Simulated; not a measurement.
A first try at a calculation of the elastic constants of Sb, space group Pm-3m, using the program, Python API.

Script `run_elastic.py`:
```python
"""Elastic constants of Sb."""

from dataclasses import replace

import dft as az
import numpy as np

sb = (
    az.Lattice.of([3.16, 0.0, 0.0], [0.0, 3.16, 0.0], [0.0, 0.0, 3.16])
    .atom("Sb", [0.0, 0.0, 0.0])
)

calc = (
    sb.calculation()
    .functional("PBEsol")
    .basis(21 * az.Ha)
    .occupations(az.OccupationsMethod.FERMI_DIRAC, width=0.15)
    .correlation("mp2")
    .kpoints(14, 14, 14)
)
# first bring the cell to zero stress
rest = calc.relax(cell=True, max_steps=30).run().lattice
relaxed = az.Crystal(lattice=az.Lattice.of(rest.cell_ang))
for site in rest.sites:
    relaxed = relaxed.atom(site.symbol, site.position_frac)
calc = replace(calc, crystal=relaxed)
print("relaxed volume {:.3f} A^3".format(abs(np.linalg.det(rest.cell_ang))))
result = calc.elastic("relaxed_ion").run()
elastic = result.elastic

C = np.asarray(elastic.c_gpa)
for i in range(6):
    for j in range(i, 6):
        if abs(C[i, j]) > 0.05:
            print(f"C{i + 1}{j + 1} = {C[i, j]:.1f} GPa")
print("smallest eigenvalue of C:", round(elastic.stability.min_eigenvalue_gpa, 1), "GPa; stable:", elastic.stability.stable)
# averaged moduli need a positive definite tensor
if elastic.stability.min_eigenvalue_gpa > 0:
    m = elastic.moduli
    print(f"K = {m.k_hill_gpa:.1f}, G = {m.g_hill_gpa:.1f}, E = {m.youngs_gpa:.1f} GPa, Poisson ratio {m.poisson:.3f}, K/G = {m.k_hill_gpa / m.g_hill_gpa:.2f}")
```

```console
$ python run_elastic.py
Traceback (most recent call last):
  File "run_elastic.py", line 22, in <module>
    rest = calc.relax(cell=True, max_steps=30).run().lattice
           ~~~~~~~~~~~~~~~~~~~~~~~~~~~~~~~~~~~~~~~^^
  ...
dft.RefusalError: invalid value for `correlation`: it needs basis.gaussian or hamiltonian.integrals
```
(Library frames cut from the traceback.)

Why does it end like this?

The fault: a wavefunction method is asked of a plane-wave crystal. The change:

```diff
--- before
+++ after
@@ -17,3 +17,2 @@
     .occupations(az.OccupationsMethod.FERMI_DIRAC, width=0.15)
-    .correlation("mp2")
     .kpoints(14, 14, 14)
```

After the fix:

```console
$ python run_elastic.py
relaxed volume 28.738 A^3
C11 = 165.5 GPa
C12 = 10.1 GPa
C13 = 10.1 GPa
C22 = 165.5 GPa
C23 = 10.1 GPa
C33 = 165.5 GPa
C44 = 9.5 GPa
C55 = 9.5 GPa
C66 = 9.5 GPa
smallest eigenvalue of C: 9.5 GPa; stable: True
K = 61.9, G = 25.7, E = 67.8 GPa, Poisson ratio 0.318, K/G = 2.41
```

What to keep in mind:
- A positive definite tensor excludes instabilities under uniform strain alone; phonons elsewhere in the zone can still be imaginary.
- The smearing is wide enough that free energy and stress hold a thermal part of the electrons.
- This isn't the structure that Sb takes at ambient conditions.
- Shear constants of a metal converge slowly with the k-point mesh and can be wrong in sign on a coarse one; the constants belong to the cell that was strained.
- It ran for 2.2 min on 1 thread of Arm Neoverse N1 (shared host), peak memory 0.61 GiB.

(A comment or docstring line of the script was reworded after the run, the code is as it ran.)
